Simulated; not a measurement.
# CH3CdFS: single points with varied inputs

How do the results and run time of CH3CdFS respond when the settings are drawn wide?

Method: the settings change from run to run; program: unnamed code, Gaussian basis.

## Step 1: The relaxed structure

An earlier PBE0-D4 in a triple-zeta def2 set relaxation fixed the geometry. Cd takes a core potential in def2 sets; no spin-orbit term is included.

SMILES `C[S][Cd][F]`, 7 atoms, charge 0, spin multiplicity 1.

Atoms are counted from 1 here; the program's logs count them from 0.

Bond lengths: C1–S2 1.821 Å, C1–H5 1.089 Å, C1–H6 1.091 Å, C1–H7 1.089 Å, S2–Cd3 2.311 Å, Cd3–F4 1.942 Å. Angles: S2–C1–H5 112.0°, S2–C1–H6 105.7°, S2–C1–H7 112.0°, H5–C1–H6 108.4°, H5–C1–H7 110.1°, H6–C1–H7 108.4°, C1–S2–Cd3 102.9°, S2–Cd3–F4 179.0°.

## Step 2: wB97X/def2-SVP

Options: charge +1, multiplicity 2.

in.yaml

```yaml
crystal:
  periodic: [false, false, false]
  atoms:
    - {symbol: C, position_ang: [-0.425734, 1.116421, -0.276353]}
    - {symbol: S, position_ang: [1.181700, 0.518159, 0.336875]}
    - {symbol: Cd, position_ang: [0.854273, -1.764094, 0.497339]}
    - {symbol: F, position_ang: [0.610911, -3.685449, 0.644411]}
    - {symbol: H, position_ang: [-1.234023, 0.904261, 0.421610]}
    - {symbol: H, position_ang: [-0.323024, 2.198458, -0.365013]}
    - {symbol: H, position_ang: [-0.664113, 0.712243, -1.258868]}
basis:
  gaussian: {orbitals: def2-SVP}
total_charge: 1
magnetization: {spin_polarized: true, initial_magnetization: 1}
hamiltonian: {xc: {name: wB97X}}
```

Launch:

```bash
$ dft run in.yaml --threads 4 --pin off --events-out ev --progress --plain --max-ram 10444MiB
```

Log:

```text
Functional definition: wB97X
  name "wB97X"
  cite "Chai & Head-Gordon, J. Chem. Phys. 128, 084106 (2008) doi:10.1063/1.2834918"
  cite "Becke, J. Chem. Phys. 107, 8554 (1997) doi:10.1063/1.475007"
  parameter omega = 0.3/bohr
  parameter cx = 0.157706
  parameter cx1 = 0.726479
  parameter cx2 = 1.04760
  parameter cx3 = -5.70635
  parameter cx4 = 13.2794
  parameter css1 = -4.33879
  parameter css2 = 18.2308
  parameter css3 = -31.7430
  parameter css4 = 17.2901
  parameter cos1 = 2.37031
  parameter cos2 = -11.3995
  parameter cos3 = 6.58405
  parameter cos4 = -3.78132
  # The coefficients of nought are those of the uniform gas.
  exchange = spin_sum(e_x_unif_sr(omega)*poly(b97_u_x, 1 - cx, cx1, cx2, cx3, cx4)) + cx*exact_x_sr(omega)
      + exact_x_lr(omega)
  correlation = spin_sum(e_c_pw_same_spin*poly(b97_u_same, 1, css1, css2, css3, css4))
      + integral(e_c_pw_opposite_spin*poly(b97_u_opposite, 1, cos1, cos2, cos3, cos4))
918 factors; integrals over basis functions are off by at most 1.3e-3 eV
241 factors; integrals over basis functions are off by at most 1.7e-5 eV
mean field evaluation 1: about -19177.1797 eV, gradient 5.2e1 eV
mean field evaluation 2: about -19107.6564 eV, gradient 1.4e2 eV
mean field evaluation 4: about -19187.2115 eV, gradient 5.5e0 eV
mean field evaluation 8: about -19187.4887 eV, gradient 5.0e-1 eV
mean field evaluation 16: about -19187.4908 eV, gradient 2.6e-3 eV
mean field evaluation 32: about -19187.3774 eV, gradient 1.7e0 eV
mean field -19187.49082528 eV, -705.1272820807 hartree, gradient 7.2e-5 eV, S^2 0.754268; 2 other end points of the search recorded, 0 dependent functions left out
reference -19187.49078870 eV, -705.1272807362 hartree; 27, 26 occupied and 65, 66 virtual orbitals, 918 factors
Total energy: -19187.49078870 eV, -705.1272807362 hartree
```

Run time: 6.5 s. Hardware: 4 threads of Arm Neoverse V2, shared host.

⟨S²⟩ 0.754.

## Step 3: CCSD/def2-mTZVPP

Set apart from the defaults: density fitting with def2-universal-jkfit, the search for lower states set to full.

in.yaml: that of step 2 with these lines changed.

```diff
@@ -11,5 +11,5 @@
 basis:
-  gaussian: {orbitals: def2-SVP}
-total_charge: 1
-magnetization: {spin_polarized: true, initial_magnetization: 1}
-hamiltonian: {xc: {name: wB97X}}
+  gaussian: {orbitals: def2-mTZVPP, fitting: {mean_field: def2-universal-jkfit}}
+hamiltonian: {xc: {name: HF}}
+correlation: {method: ccsd}
+scf: {lower_state_search: full}
```

Launched as before.

Log (excerpt; [...] marks lines left out):

```text
Functional definition: HF
  name "HF"
  cite "Fock, Z. Phys. 61, 126 (1930) doi:10.1007/BF01340294"
  parent pbe
[...]
589 factors; integrals over basis functions are off by at most 1.6e0 eV
[...]
mean field -19144.58418652 eV, -703.5504921892 hartree, gradient 2.8e-6 eV, S^2 0.000000; 2 other end points of the search recorded, 0 dependent functions left out
7 core orbitals not correlated: weight in the atoms' cores, before any rotation towards them, 1.000 or more for the frozen orbitals, at most 0.000 for the correlated occupied ones
reference -19144.58418652 eV, -703.5504921892 hartree; 20, 20 occupied and 91, 91 virtual orbitals, 589 factors
second order -20.04534999 eV of doubles, -0.00000000 eV of singles
cycle   1  -19.97284004 eV  change    7.3e-2 eV  update   1.2e-1
[...]
cycle  11  -20.64387940 eV  change    2.3e-5 eV  update   8.8e-6
Total energy: -19165.22806591 eV, -704.3091407641 hartree
```

Run time: 6 s. Hardware: 4 threads of Arm Neoverse V2, shared host; peak memory 0.62 GiB.

T1 0.014.

## Step 4: wB97M-V/def2-SVP

Options: multiplicity 3, atoms shaken by 0.15 Å.

in.yaml

```yaml
crystal:
  periodic: [false, false, false]
  atoms:
    - {symbol: C, position_ang: [-0.358645, 0.974411, -0.437214]}
    - {symbol: S, position_ang: [0.972522, 0.473150, 0.439047]}
    - {symbol: Cd, position_ang: [0.851563, -1.826455, 0.470300]}
    - {symbol: F, position_ang: [0.602548, -3.694231, 0.717718]}
    - {symbol: H, position_ang: [-1.199637, 1.069660, 0.511198]}
    - {symbol: H, position_ang: [-0.248262, 2.172741, -0.001199]}
    - {symbol: H, position_ang: [-0.825185, 0.815169, -1.424153]}
basis:
  gaussian: {orbitals: def2-SVP}
magnetization: {spin_polarized: true, initial_magnetization: 2}
hamiltonian: {xc: {name: wB97M-V}}
output: {forces: true}
```

Launched as before.

Log (excerpt; [...] marks lines left out):

```text
Functional definition: wB97M-V
  name "wB97M-V"
  cite "Mardirossian & Head-Gordon, J. Chem. Phys. 144, 214110 (2016) doi:10.1063/1.4952647"
  cite "Becke, J. Chem. Phys. 107, 8554 (1997) doi:10.1063/1.475007"
  cite "Vydrov & Van Voorhis, J. Chem. Phys. 133, 244103 (2010) doi:10.1063/1.3521275"
  # Of w^i u^j: cxij and so on, Table III.
[...]
  gx(w, u) = 1 - cx + cx01*u + cx10*w
  gss(w, u) = css00 + css04*u^4 + css10*w + css20*w^2 + css43*w^4*u^3
  gos(w, u) = cos00 + cos10*w + (cos20 + cos21*u)*w^2 + (cos60 + cos61*u)*w^6
[...]
      + integral(e_c_pw_mod_opposite_spin*gos(b97_w_opposite, b97_u_opposite)) + vv10(b, c)
919 factors; integrals over basis functions are off by at most 1.1e-3 eV
241 factors; integrals over basis functions are off by at most 1.8e-5 eV
[...]
mean field -19186.97563598 eV, -705.1083492230 hartree, gradient 6.2e-6 eV, S^2 2.005238; 6 other end points of the search recorded, 0 dependent functions left out
[...]
reference -19186.97568607 eV, -705.1083510637 hartree; 28, 26 occupied and 64, 66 virtual orbitals, 919 factors
Total energy: -19186.97568607 eV, -705.1083510637 hartree
Atom 0 at    -0.358645     0.974411    -0.437214 Å, force    -3.581583     5.909218     4.063751 eV/Å
Atom 1 at     0.972522     0.473150     0.439047 Å, force     2.587265     2.067042     1.314612 eV/Å
Atom 2 at     0.851563    -1.826455     0.470300 Å, force    -0.064668    -1.826958    -1.155947 eV/Å
Atom 3 at     0.602548    -3.694231     0.717718 Å, force    -0.213414    -2.267611     0.636383 eV/Å
Atom 4 at    -1.199637     1.069660     0.511198 Å, force     1.307415    -1.125086    -2.330502 eV/Å
Atom 5 at    -0.248262     2.172741    -0.001199 Å, force    -0.527766    -2.251619    -2.802302 eV/Å
Atom 6 at    -0.825185     0.815169    -1.424153 Å, force     0.492751    -0.504988     0.274005 eV/Å
Dipole moment:    -0.218231     1.589059    -0.037455 e Å
```

It took 20 s on 4 threads of Arm Neoverse V2, shared host; peak memory 0.49 GiB.

Largest force 8.016 eV/Å, dipole 7.71 D, ⟨S²⟩ 2.005.

## Step 5: revPBE/x2c-TZVPPall

This run has finite nuclei, D4 dispersion.

in.yaml

```yaml
crystal:
  periodic: [false, false, false]
  atoms:
    - {symbol: C, position_ang: [-0.425734, 1.116421, -0.276353]}
    - {symbol: S, position_ang: [1.181700, 0.518159, 0.336875]}
    - {symbol: Cd, position_ang: [0.854273, -1.764094, 0.497339]}
    - {symbol: F, position_ang: [0.610911, -3.685449, 0.644411]}
    - {symbol: H, position_ang: [-1.234023, 0.904261, 0.421610]}
    - {symbol: H, position_ang: [-0.323024, 2.198458, -0.365013]}
    - {symbol: H, position_ang: [-0.664113, 0.712243, -1.258868]}
basis:
  gaussian: {orbitals: x2c-TZVPPall, nuclear_model: gaussian}
hamiltonian: {xc: {name: revPBE}, dispersion: d4}
```

Launched as before.

Log:

```text
Functional definition: revPBE
  name "revPBE"
  cite "Zhang & Yang, Phys. Rev. Lett. 80, 890 (1998) doi:10.1103/PhysRevLett.80.890"
  cite "Perdew, Burke & Ernzerhof, Phys. Rev. Lett. 77, 3865 (1996) doi:10.1103/PhysRevLett.77.3865"
  parameter kappa = 1.245
  parameter beta = 0.06672455060314922
  exchange = pbe_x(kappa = kappa, mu = beta*pi^2/3)
  correlation = pbe_c(beta = beta)
1408 factors; their error is unknown
mean field evaluation 1: about -166873.4480 eV, gradient 7.5e1 eV
mean field evaluation 2: about -166752.9025 eV, gradient 2.5e2 eV
mean field evaluation 4: about -166883.9756 eV, gradient 2.6e1 eV
mean field evaluation 8: about -166885.2198 eV, gradient 2.9e-1 eV
mean field evaluation 16: about -166885.1982 eV, gradient 1.0e-3 eV
mean field -166885.19821859 eV, -6132.9179156831 hartree, gradient 8.1e-5 eV, S^2 0.000000; 0 other end points of the search recorded, 0 dependent functions left out
reference -166885.19827268 eV, -6132.9179176706 hartree; 41, 41 occupied and 184, 184 virtual orbitals, 1408 factors
Total energy: -166885.60669424 eV, -6132.9329268864 hartree
Relativity: scalar
```

Run time: 2.1 s. Hardware: 4 threads of Arm Neoverse V2, shared host.

## Step 6: wB97X-V/def2-mTZVP

in.yaml: that of step 5 with these lines changed.

```diff
@@ -11,3 +11,4 @@
 basis:
-  gaussian: {orbitals: x2c-TZVPPall, nuclear_model: gaussian}
-hamiltonian: {xc: {name: revPBE}, dispersion: d4}
+  gaussian: {orbitals: def2-mTZVP}
+hamiltonian: {xc: {name: wB97X-V}}
+output: {forces: true}
```

Same command.

Log (excerpt; [...] marks lines left out):

```text
Functional definition: wB97X-V
  name "wB97X-V"
  cite "Mardirossian & Head-Gordon, Phys. Chem. Chem. Phys. 16, 9904 (2014) doi:10.1039/C3CP54374A"
  cite "Becke, J. Chem. Phys. 107, 8554 (1997) doi:10.1063/1.475007"
  cite "Vydrov & Van Voorhis, J. Chem. Phys. 133, 244103 (2010) doi:10.1063/1.3521275"
[...]
      + integral(e_c_pw_opposite_spin*poly(b97_u_opposite, cos0, cos1)) + vv10(b, c)
1001 factors; integrals over basis functions are off by at most 1.1e-3 eV
255 factors; integrals over basis functions are off by at most 1.2e-5 eV
[...]
mean field -19202.41575739 eV, -705.6757632194 hartree, gradient 1.5e-5 eV, S^2 0.000000; 0 other end points of the search recorded, 0 dependent functions left out
[...]
reference -19202.41575527 eV, -705.6757631414 hartree; 27, 27 occupied and 75, 75 virtual orbitals, 1001 factors
Total energy: -19202.41575527 eV, -705.6757631414 hartree
Atom 0 at    -0.425734     1.116421    -0.276353 Å, force    -0.131356     0.107280    -0.056621 eV/Å
Atom 1 at     1.181700     0.518159     0.336875 Å, force     0.310955     0.013631     0.103255 eV/Å
Atom 2 at     0.854273    -1.764094     0.497339 Å, force     0.004124    -0.012741     0.003012 eV/Å
Atom 3 at     0.610911    -3.685449     0.644411 Å, force    -0.020115    -0.138680     0.009399 eV/Å
Atom 4 at    -1.234023     0.904261     0.421610 Å, force    -0.050762     0.010860    -0.006974 eV/Å
Atom 5 at    -0.323024     2.198458    -0.365013 Å, force    -0.069123     0.011573    -0.025242 eV/Å
Atom 6 at    -0.664113     0.712243    -1.258868 Å, force    -0.043724     0.008077    -0.026829 eV/Å
Dipole moment:    -0.247966     0.457437    -0.138388 e Å
```

It took 5 s on 4 threads of Arm Neoverse V2, shared host.

Largest force 0.328 eV/Å, dipole 2.59 D.

## Step 7: HF/STO-3G

Options: multiplicity 3.

in.yaml: that of step 6 with these lines changed.

```diff
@@ -11,4 +11,4 @@
 basis:
-  gaussian: {orbitals: def2-mTZVP}
-hamiltonian: {xc: {name: wB97X-V}}
-output: {forces: true}
+  gaussian: {orbitals: STO-3G}
+magnetization: {spin_polarized: true, initial_magnetization: 2}
+hamiltonian: {xc: {name: HF}}
```

Same command.

Log (excerpt; [...] marks lines left out):

```text
Functional definition: HF
  name "HF"
  cite "Fock, Z. Phys. 61, 126 (1930) doi:10.1007/BF01340294"
  parent pbe
[...]
638 factors; integrals over basis functions are off by at most 5.6e-4 eV
[...]
mean field -161685.30827598 eV, -5941.8254849042 hartree, gradient 2.4e-6 eV, S^2 2.008486; 5 other end points of the search recorded, 0 dependent functions left out
reference -161685.30827598 eV, -5941.8254849042 hartree; 42, 40 occupied and 7, 9 virtual orbitals, 638 factors
Total energy: -161685.30827598 eV, -5941.8254849042 hartree
```

Wall time 3.7 s (4 threads of Arm Neoverse V2, shared host).

⟨S²⟩ 2.008.

## Step 8: wPBEh/def2-SVPD

Set apart from the defaults: charge +1, multiplicity 2, density fitting with def2-universal-jkfit, the search for lower states set to light.

in.yaml: that of step 7 with these lines changed.

```diff
@@ -11,4 +11,7 @@
 basis:
-  gaussian: {orbitals: STO-3G}
-magnetization: {spin_polarized: true, initial_magnetization: 2}
-hamiltonian: {xc: {name: HF}}
+  gaussian: {orbitals: def2-SVPD, fitting: {mean_field: def2-universal-jkfit}}
+total_charge: 1
+magnetization: {spin_polarized: true, initial_magnetization: 1}
+hamiltonian: {xc: {name: wPBEh}}
+scf: {lower_state_search: light}
+output: {forces: true}
```

The command is unchanged.

Log (excerpt; [...] marks lines left out):

```text
Functional definition: wPBEh
  name "wPBEh"
  cite "Heyd, Scuseria & Ernzerhof, J. Chem. Phys. 118, 8207 (2003) doi:10.1063/1.1564060"
  cite "Krukau, Vydrov, Izmaylov & Scuseria, J. Chem. Phys. 125, 224106 (2006) doi:10.1063/1.2404663"
  cite "Heyd & Scuseria, J. Chem. Phys. 120, 7274 (2004) doi:10.1063/1.1668634"
  cite "Ernzerhof & Perdew, J. Chem. Phys. 109, 3313 (1998) doi:10.1063/1.476928"
  cite "Perdew, Burke & Ernzerhof, Phys. Rev. Lett. 77, 3865 (1996) doi:10.1103/PhysRevLett.77.3865"
  parent pbe
[...]
589 factors; integrals over basis functions are off by at most 2.6e-1 eV
589 factors; integrals over basis functions are off by at most 1.9e-7 eV
[...]
mean field -19181.21915794 eV, -704.8968025572 hartree, gradient 5.8e-5 eV, S^2 0.754820; 2 other end points of the search recorded, 0 dependent functions left out
[...]
reference -19181.21921906 eV, -704.8968048031 hartree; 27, 26 occupied and 101, 102 virtual orbitals, 589 factors
Total energy: -19181.21921906 eV, -704.8968048031 hartree
Atom 0 at    -0.425734     1.116421    -0.276353 Å, force     0.794527     0.581604     0.209228 eV/Å
Atom 1 at     1.181700     0.518159     0.336875 Å, force    -0.433418     1.372897    -0.311317 eV/Å
Atom 2 at     0.854273    -1.764094     0.497339 Å, force    -0.180259    -2.159472     0.196226 eV/Å
Atom 3 at     0.610911    -3.685449     0.644411 Å, force     0.064810     0.698771    -0.061787 eV/Å
Atom 4 at    -1.234023     0.904261     0.421610 Å, force    -0.264865    -0.338615     0.359356 eV/Å
Atom 5 at    -0.323024     2.198458    -0.365013 Å, force     0.035605     0.266506    -0.020791 eV/Å
Atom 6 at    -0.664113     0.712243    -1.258868 Å, force    -0.016401    -0.421692    -0.370915 eV/Å
Dipole moment:    -0.222644     1.698658    -0.277480 e Å
```

Run time: 3.3 s. Hardware: 4 threads of Arm Neoverse V2, shared host.

Largest force 2.176 eV/Å, ⟨S²⟩ 0.755.

## Step 9: B97/def2-mTZVP

This run has charge -1, multiplicity 2.

in.yaml: that of step 8 with these lines changed.

```diff
@@ -11,7 +11,6 @@
 basis:
-  gaussian: {orbitals: def2-SVPD, fitting: {mean_field: def2-universal-jkfit}}
-total_charge: 1
+  gaussian: {orbitals: def2-mTZVP}
+total_charge: -1
 magnetization: {spin_polarized: true, initial_magnetization: 1}
-hamiltonian: {xc: {name: wPBEh}}
-scf: {lower_state_search: light}
+hamiltonian: {xc: {name: B97}}
 output: {forces: true}
```

Launched as before.

Log (excerpt; [...] marks lines left out):

```text
Functional definition: B97
  name "B97"
  cite "Becke, J. Chem. Phys. 107, 8554 (1997) doi:10.1063/1.475007"
[...]
      + integral(e_c_pw_opposite_spin*poly(b97_u_opposite, cos0, cos1, cos2))
1001 factors; integrals over basis functions are off by at most 1.1e-3 eV
[...]
mean field -19203.73470555 eV, -705.7242336701 hartree, gradient 6.0e-5 eV, S^2 0.751166; 3 other end points of the search recorded, 0 dependent functions left out
[...]
reference -19203.73474867 eV, -705.7242352549 hartree; 28, 27 occupied and 74, 75 virtual orbitals, 1001 factors
Total energy: -19203.73474867 eV, -705.7242352549 hartree
Atom 0 at    -0.425734     1.116421    -0.276353 Å, force    -0.064316     0.361705    -0.063932 eV/Å
Atom 1 at     1.181700     0.518159     0.336875 Å, force     1.159795     2.606313     0.082008 eV/Å
Atom 2 at     0.854273    -1.764094     0.497339 Å, force    -0.408549     0.055426    -0.146595 eV/Å
Atom 3 at     0.610911    -3.685449     0.644411 Å, force    -0.202265    -2.891762     0.277053 eV/Å
Atom 4 at    -1.234023     0.904261     0.421610 Å, force    -0.195984    -0.112943     0.034910 eV/Å
Atom 5 at    -0.323024     2.198458    -0.365013 Å, force    -0.145648     0.110129    -0.062597 eV/Å
Atom 6 at    -0.664113     0.712243    -1.258868 Å, force    -0.143034    -0.128869    -0.120847 eV/Å
Dipole moment:    -0.112684     0.482719    -0.095389 e Å
```

Run time: 7.5 s. Hardware: 4 threads of Arm Neoverse V2, shared host.

Largest force 2.912 eV/Å, ⟨S²⟩ 0.751.

## Step 10: The runs in one table

```
              level  charge  multiplicity  geometry  functions  energy (eV)   time
     wB97X/def2-SVP       1             2   relaxed         92   -19187.491  6.5 s
   CCSD/def2-mTZVPP       0             1   relaxed        118   -19165.228    6 s
   wB97M-V/def2-SVP       0             3    shaken         92   -19186.976   20 s
revPBE/x2c-TZVPPall       0             1   relaxed        225  -166885.607  2.1 s
 wB97X-V/def2-mTZVP       0             1   relaxed        102   -19202.416    5 s
          HF/STO-3G       0             3   relaxed         49  -161685.308  3.7 s
    wPBEh/def2-SVPD       1             2   relaxed        128   -19181.219  3.3 s
     B97/def2-mTZVP      -1             2   relaxed        102   -19203.735  7.5 s
```

## Step 11: What came out

| quantity | value |
| --- | --- |
| runs | 8 |
| quickest | revPBE/x2c-TZVPPall, 2.1 s |
| slowest | wB97M-V/def2-SVP, 20 s |
| spread of total energies, same state and geometry | 147720.4 eV |

What this shows: Run time spans a factor of 9, from revPBE/x2c-TZVPPall to wB97M-V/def2-SVP. The jobs differ in tasks and options as well as level. Total energies at one charge and spin differ by 147720 eV between levels, so only differences within one level mean anything. Some of these runs are scalar-relativistic and others not, which shifts the totals of all-electron atoms past neon by eV; core potentials, where a basis has them, take the core out of the total altogether. At the PBE0-D4/def2-TZVP geometry and in the same state, runs without warnings or point charges leave forces up to 0.33 eV/Å (wB97X-V/def2-mTZVP).
